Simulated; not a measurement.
# Al (111): what the settings of a slab run do, part 2 of 2

Aim: change the settings of a slab run of Al (111), some on purpose to poor values, and see what happens to convergence, surface energy and work function.

DFT PBEsol, scalar-relativistic, plane waves, PAW. The steps go on from the part before.

## (7) Try: field of 0.6 V/Å along c

Contents of input.yaml:

```yaml
crystal:
  lattice:
    - [2.839427007, 0.0, 0.0]
    - [-1.4197135035, 2.4590159203, 0.0]
    - [0.0, 0.0, 24.273529772]
  atoms:
    - { symbol: Al, position: [0.6666666667, 0.3333333333, 0.3089785487] }
    - { symbol: Al, position: [0.3333333333, 0.6666666667, 0.4044892743] }
    - { symbol: Al, position: [0.0, 0.0, 0.5] }
    - { symbol: Al, position: [0.6666666667, 0.3333333333, 0.5955107257] }
    - { symbol: Al, position: [0.3333333333, 0.6666666667, 0.6910214513] }
basis:
  ecutwfc: 420
kpoints:
  mp_grid: { grid: [12, 12, 1] }
hamiltonian:
  xc: pbesol
scf:
  occupations: { method: gaussian, width: 0.1 }
  max_iter: 53
output:
  forces: true
  stress: true
  eigenvalues: true
efield:
  axis: 3
  dipole_correction: true
  ramp_width: 0.04
  amplitude: 0.6
```

Launch:

```sh
$ dft run input.yaml --threads 1 --pin off --max-ram 3072MiB --backend cpu --events-out ev --progress --plain --runs-dir out
```

What it wrote, shortened:

```text
[...]
SCF converged after 8 iterations
Free energy (F): -2622.006385 eV
[...]
E sigma→0 (E₀):  -2622.001467 eV
Entropy (-TS):   -0.009836 eV (-1.967 meV/atom)
Fermi energy:    1.696504 eV
Dipole field:    D = 0.316486 V/Å  (p = 0.296427 e·Å, saw-weighted, corrected)
Work function:   not extracted (applied field tilts the vacuum); planar V_es + V_field profile in the machine report
Levels:          The Fermi level and band energies are counted from a zero that moves with the ramp; work functions are not
[...]
--- Forces (eV/Å), atoms counted from 1 ---
  atom   1  Al     0.00000000     0.00000000    -0.11144520
  atom   2  Al    -0.00000000     0.00000000     0.07553158
  atom   3  Al     0.00000000     0.00000000     0.00620931
  atom   4  Al    -0.00000000    -0.00000000    -0.09037020
  atom   5  Al     0.00000000    -0.00000000     0.12010117
[...]
--- Stress (GPa, compression-positive) ---
       -1.452442       0.000000       0.000000
       -0.000000      -1.452442       0.000000
        0.000000       0.000000       0.650985
  P = ⅓ Tr σ = -0.7513 GPa (-7.513 kbar)
--- Band table (eV; the first three rows and the last of 19) ---
  k-point 0: bands = ["-9.3035", "-8.6159", "-7.4830", "-5.9249", "-3.9767", "-1.9420", "0.5099", "2.8594", "4.1199", "5.2142", "6.4035", "7.7604", "8.5156"]
[...]
```

Wall time 7.4 s (1 thread of an Arm CPU, shared host); peak memory 0.31 GiB.

## (8) Try: at most 5 SCF cycles

input.yaml: that of step 7 with these lines changed.

```diff
@@ -19,3 +19,3 @@
   occupations: { method: gaussian, width: 0.1 }
-  max_iter: 53
+  max_iter: 5
 output:
@@ -28,2 +28 @@
   ramp_width: 0.04
-  amplitude: 0.6
```

Launch:

```sh
$ dft run input.yaml --threads 1 --pin off --max-ram 3072MiB --backend cpu --events-out ev --progress --plain --runs-dir out
```

What it wrote:

```text
Warning: RAYON_NUM_THREADS=1 ignored (pool sized by the plan → 1); use --threads N
Engine: dft, aarch64-unknown-linux-gnu
[... 3 set-up lines as earlier in the session ...]
  exchange = pbesol_x
  correlation = pbesol_c
Crystal: 5 atoms, lattice volume = 169.483 Å³
Basis set: ecut = 420 eV, 3345 PW (Γ), exchange–correlation on 40×40×360 points (8 copies of the dense FFT grid, shifted against one another)
Bands: 13, of which v1, the nominal top of the filled ones, is band 8 counted from 1 (7 counted from 0)
[... 1 set-up line as earlier in the session ...]
k-points: 19 of 144 (time reversal used)
Non-local potential: Al, projectors of the file, l = 0: 2, l = 1: 2, l = 2: 1
PAW form: soft (Blöchl's): semilocal exchange-correlation on the pseudo side does not see the compensation charge
PAW frozen core: Al, regenerated for the run's functional, and the local potential with it (the file was generated under x = pbe(κ = 0.804, μ = 0.2195149727645171), c = pbe(β = 0.06672455060314922))
PAW one-centre angular grid: Al, 110 points (default); XC on 64 Gauss nodes
Initial density: superposition of atomic densities (neutral atoms: chi_scale 0, normalization atom), corrected by the library's trained network
Initial wavefunctions: pseudopotential atomic-orbital guess
Functional: x = pbesol(κ = 0.804, μ = 0.12345679012345678), c = pbesol(β = 0.046)
SCF iter   1: F=—  HF=-2621.923011 eV  |F-HF|=—  |Δ(HF+E_count)|=         —  Δρ=1.79e-3  dr2=1.07e-1  ethr=1.77e-3  p=0.000 e·Å  D=2.60e-14 V/Å  ΔV_dip=-0.00 eV  dr2_dipole=1.85e-7  V_vac-E_F(+/−)=4.07/4.07 eV  ⟨swp⟩=8.5  Hψ=2040  notcnv=0
efield: sawtooth ramp at fractional position 0.9800 (placed from the atoms, in the widest stretch of the axis that holds none; the zero of the levels goes with the place), width 0.0400; the density the first Hamiltonian is built on has a dipole p = 0.000 e·Å; the dipole correction subtracts the counter field D = 2.60e-14 V/Å, which shifts the + side's vacuum level by -0.00 eV against the − side's; the planar-averaged density in the ramp window peaks in size at 1.4e-5 e/Å³
preconditioner: auto → LDOS  [insulator: Δε(μ)=0.148 eV  Ē_g=6.885 eV  σ=0.100 eV  W_gap=0.69  n_scr=14 (ndim 8)  ℏωp=11.0 eV  f_vac=0.421  D(μ)=1.67/eV (n_scr^D=10)  ε∞_Penn≈3.6  β→1.0]
SCF iter   2: F=—  HF=-2621.918311 eV  |F-HF|=—  |Δ(HF+E_count)|=   4.70e-3  Δρ=7.55e-4  dr2=1.83e-2  ethr=7.12e-4  p=-0.000 e·Å  D=-4.27e-5 V/Å  ΔV_dip=0.00 eV  dr2_dipole=1.33e-6  V_vac-E_F(+/−)=4.17/4.17 eV  ⟨swp⟩=1.5  Hψ=427  notcnv=0  defer=13
SCF iter   3: F=—  HF=-2621.917506 eV  |F-HF|=—  |Δ(HF+E_count)|=   8.05e-4  Δρ=1.22e-4  dr2=1.27e-4  ethr=1.22e-4  p=-0.000 e·Å  D=-9.00e-6 V/Å  ΔV_dip=0.00 eV  dr2_dipole=1.24e-8  V_vac-E_F(+/−)=4.20/4.20 eV  ⟨swp⟩=7.3  Hψ=1827  notcnv=0
SCF iter   4: F=—  HF=-2621.917535 eV  |F-HF|=—  |Δ(HF+E_count)|=   2.81e-5  Δρ=2.79e-5  dr2=7.85e-6  ethr=8.48e-7  p=-0.000 e·Å  D=-1.89e-6 V/Å  ΔV_dip=0.00 eV  dr2_dipole=6.61e-10  V_vac-E_F(+/−)=4.21/4.21 eV  ⟨swp⟩=5.1  Hψ=1260  notcnv=0
SCF iter   5: F=—  HF=-2621.917559 eV  |F-HF|=—  |Δ(HF+E_count)|=   2.41e-5  Δρ=7.06e-6  dr2=4.43e-7  ethr=5.24e-8  p=-0.000 e·Å  D=-2.95e-7 V/Å  ΔV_dip=0.00 eV  dr2_dipole=1.48e-10  V_vac-E_F(+/−)=4.21/4.21 eV  ⟨swp⟩=3.3  Hψ=921  notcnv=0
Error: did not converge after 5 iterations: dr2 = 4.43e-7 (threshold 1.00e-7), under the density mixer `msr1`, which `scf.mixing.algorithm: auto` chose by the deck's other keys (type `scf.mixing.algorithm: msr1` to keep it); raise `scf.max_iter`, which need not help a stalled SCF, or adjust the mixing (`scf.mixing`) or, under a smearing, its width (`scf.occupations.width`, in either direction: another width is another result); this SCF holds its density and magnetisation to the symmetry operations that it keeps, and cannot end on a state that breaks one of them: if the state sought breaks one, re-run with `crystal.symmetry.detect: false`, without `crystal.symmetry.time_reversal: true`, on a non-collinear deck whose state breaks time reversal, with `crystal.symmetry.time_reversal: false` beside it (there exact exchange or a DFT+U term alone can polarise the run; a magnetic state wants starting moments), where the deck allows it (that run may end on another state, and need not converge either); this run sums exchange and correlation on more points than the dense box has (`basis.xc_grid`), where a deck that converges on the dense box may not converge: try another level (where the key is left out runs that use forces, runs that use the stress, dielectric runs by a finite field, finite-displacement phonons, runs of phonons.displacement_patterns under a GGA or a meta-GGA, phonons by method: dfpt, dielectric runs by the response, runs on support functions, runs on PAW files under a meta-GGA or a hybrid on one, runs at kind: all_electron or under a hybrid on a GGA, runs under a text's formulas of a gradient, and runs on PAW files that evaluate rPW86 or Becke's exchange or LYP's correlation can take a finer level, which can go by the root key accuracy; a number is taken as typed), or, where it is served, `1`, the dense box, on which forces and the stress change with where the atoms sit on the grid; a lower level also moves a field's Born charges, by the response (dielectric, § Limitations, in the input reference) or by a finite field; under a meta-GGA, try another mixer (`scf.mixing.algorithm: anderson` or `broyden`); mind that the stability of the state on which such a run converges can go unchecked at the default of `scf.lower_state_search`; see `basis.xc_grid`, Limitations — the other mixer that `auto` picks from is left to try (`scf.mixing.algorithm: broyden`); it can need more iterations, either can converge an SCF that the other leaves open, and the two can end on different states; the input reference at `scf.mixing.algorithm` says more, and from which start to try it
```

It took 4.5 s on 1 thread of an Arm CPU, shared host; peak memory 0.29 GiB.

The run did not end at a result.

## (9) Try: field of 4.0 V/Å along c

input.yaml: that of step 8 with these lines changed.

```diff
@@ -19,3 +19,3 @@
   occupations: { method: gaussian, width: 0.1 }
-  max_iter: 5
+  max_iter: 97
 output:
@@ -28 +28,2 @@
   ramp_width: 0.04
+  amplitude: 4.0
```

Launch:

```sh
$ dft run input.yaml --threads 1 --pin off --max-ram 3072MiB --backend cpu --events-out ev --progress --plain --runs-dir out
```

What it wrote, shortened:

```text
[...]
SCF converged after 10 iterations
Free energy (F): -2625.847331 eV
[...]
E sigma→0 (E₀):  -2625.843243 eV
Entropy (-TS):   -0.008176 eV (-1.635 meV/atom)
Fermi energy:    1.039275 eV
Dipole field:    D = 2.110220 V/Å  (p = 1.976474 e·Å, saw-weighted, corrected)
Work function:   not extracted (applied field tilts the vacuum); planar V_es + V_field profile in the machine report
Levels:          The Fermi level and band energies are counted from a zero that moves with the ramp; work functions are not
Vacuum region:   at the solve's end the planar-averaged density reaches 5.20e-3 e/Å³ inside the ramp window [0.9388, 0.1810] (bound 1e-5 e/Å³)
[...]
--- Forces (eV/Å), atoms counted from 1 ---
  atom   1  Al     0.00000000     0.00000000    -0.24470509
  atom   2  Al    -0.00000000     0.00000000     0.06279776
  atom   3  Al     0.00000000     0.00000000     0.03642080
  atom   4  Al     0.00000000    -0.00000000    -0.14581544
  atom   5  Al     0.00000000    -0.00000000     0.44502127
[...]
--- Stress (GPa, compression-positive) ---
        2.187883       0.000000       0.000000
        0.000000       2.187883       0.000000
        0.000000       0.000000       3.618302
  P = ⅓ Tr σ = 2.6647 GPa (26.647 kbar)
--- Band table (eV; the first three rows and the last of 19) ---
  k-point 0: bands = ["-9.9630", "-9.2692", "-8.1286", "-6.5600", "-4.6003", "-2.5675", "-0.2344", "1.6066", "3.4491", "5.8019", "7.9873", "9.8533", "11.6724"]
[...]
```

Run time: 9.9 s. Hardware: 1 thread of an Arm CPU, shared host; peak memory 0.31 GiB.

## (10) Setting: vacuum of 22 Å

Contents of input.yaml:

```yaml
crystal:
  lattice:
    - [2.839427007, 0.0, 0.0]
    - [-1.4197135035, 2.4590159203, 0.0]
    - [0.0, 0.0, 31.273529772]
  atoms:
    - { symbol: Al, position: [0.6666666667, 0.3333333333, 0.3517351601] }
    - { symbol: Al, position: [0.3333333333, 0.6666666667, 0.42586758] }
    - { symbol: Al, position: [0.0, 0.0, 0.5] }
    - { symbol: Al, position: [0.6666666667, 0.3333333333, 0.57413242] }
    - { symbol: Al, position: [0.3333333333, 0.6666666667, 0.6482648399] }
basis:
  ecutwfc: 420
kpoints:
  mp_grid: { grid: [12, 12, 1] }
hamiltonian:
  xc: pbesol
scf:
  occupations: { method: gaussian, width: 0.1 }
output:
  forces: true
  stress: true
  eigenvalues: true
  write_density: true
  write_potential: true
  elf: true
  volumetric_format: npy
efield:
  axis: 3
  dipole_correction: true
  ramp_width: 0.04
```

Launch:

```sh
$ dft run input.yaml --threads 1 --pin off --max-ram 3072MiB --backend cpu --events-out ev --progress --plain --runs-dir out
```

What it wrote, shortened:

```text
[...]
WARN: The output density's exchange-correlation potential varies sharply where the density is thin. Do not read a vacuum level from v_tot or v_xc, or from such a field of the output density. On a cell that repeats whose density bears no net charge and no dipole along the vacuum's axis use [...]
SCF converged after 6 iterations
Free energy (F): -2621.917580 eV
[...]
E sigma→0 (E₀):  -2621.912615 eV
Entropy (-TS):   -0.009930 eV (-1.986 meV/atom)
Fermi energy:    0.391684 eV
Dipole field:    D = -0.000001 V/Å  (p = -0.000001 e·Å, saw-weighted, corrected)
Work function:   Φ+ = 4.2119 eV   Φ− = 4.2118 eV
Levels:          The Fermi level and band energies are counted from a zero that moves with the ramp; work functions are not
[...]
--- Forces (eV/Å), atoms counted from 1 ---
  atom   1  Al     0.00000000     0.00000000    -0.10872174
  atom   2  Al    -0.00000000     0.00000000     0.08256984
  atom   3  Al     0.00000000     0.00000000     0.00000123
  atom   4  Al     0.00000000    -0.00000000    -0.08257057
  atom   5  Al     0.00000000    -0.00000000     0.10872173
[...]
--- Stress (GPa, compression-positive) ---
       -1.191582       0.000000      -0.000000
       -0.000000      -1.191582       0.000000
       -0.000000       0.000000       0.458720
  P = ⅓ Tr σ = -0.6415 GPa (-6.415 kbar)
--- Band table (eV; the first three rows and the last of 19) ---
  k-point 0: bands = ["-10.6084", "-9.9210", "-8.7882", "-7.2306", "-5.2828", "-3.2481", "-0.7923", "1.6017", "3.5028", "4.4146", "4.6549", "5.4012", "5.4689"]
[...]
```

Wall time 7.8 s (1 thread of an Arm CPU, shared host); peak memory 0.36 GiB.

Read from this run: work function 4.21 eV.

## (11) What each setting did

This closing draws on all 2 parts.

| change | outcome | SCF cycles | time | ΔE (meV/atom) | Δγ (J/m²) | Δφ, top face (eV) | largest force (eV/Å) |
| --- | --- | --- | --- | --- | --- | --- | --- |
| base run | converged | 6 | 6.6 s | 0 | 0 | 0 | 0.109 |
| occupations gaussian 0.5 eV | converged | 6 | 4.8 s | +0.4 | +0.002 | -0.04 | 0.070 |
| k mesh 1×1×1 | converged | 14 | 1.1 s | -5920.8 | -33.965 | +2.43 | 6.429 |
| dipole ramp at c = 0.731 | converged with warnings | 30 | 45 s | +339.1 | +1.945 | -11.46 | 5.902 |
| k mesh 2×2×1 | converged | 13 | 1.1 s | -507.1 | -2.909 | +0.27 | 1.110 |
| field of 0.1 V/Å along c | converged | 8 | 7.1 s | -0.5 |  |  | 0.110 |
| field of 0.6 V/Å along c | converged | 8 | 7.4 s | -17.8 |  |  | 0.120 |
| at most 5 SCF cycles | not converged | 5 | 4.5 s |  |  |  |  |
| field of 4.0 V/Å along c | converged with warnings | 10 | 9.9 s | -786.1 |  |  | 0.445 |
| vacuum of 22 Å | converged | 6 | 7.8 s | 0.0 | 0.000 | 0.00 | 0.109 |

What this shows: Changes count from the base run, and γ keeps the base's bulk energy; total energies of different functionals are not compared. No result came from: at most 5 SCF cycles. The surface energy moves most with k mesh 1×1×1 (-33.965 J/m²) and least with vacuum of 22 Å (0.000 J/m²). The work function is most disturbed by dipole ramp at c = 0.731 (-11.46 eV). Runs at poor settings converge too, but their values are no properties of the surface.
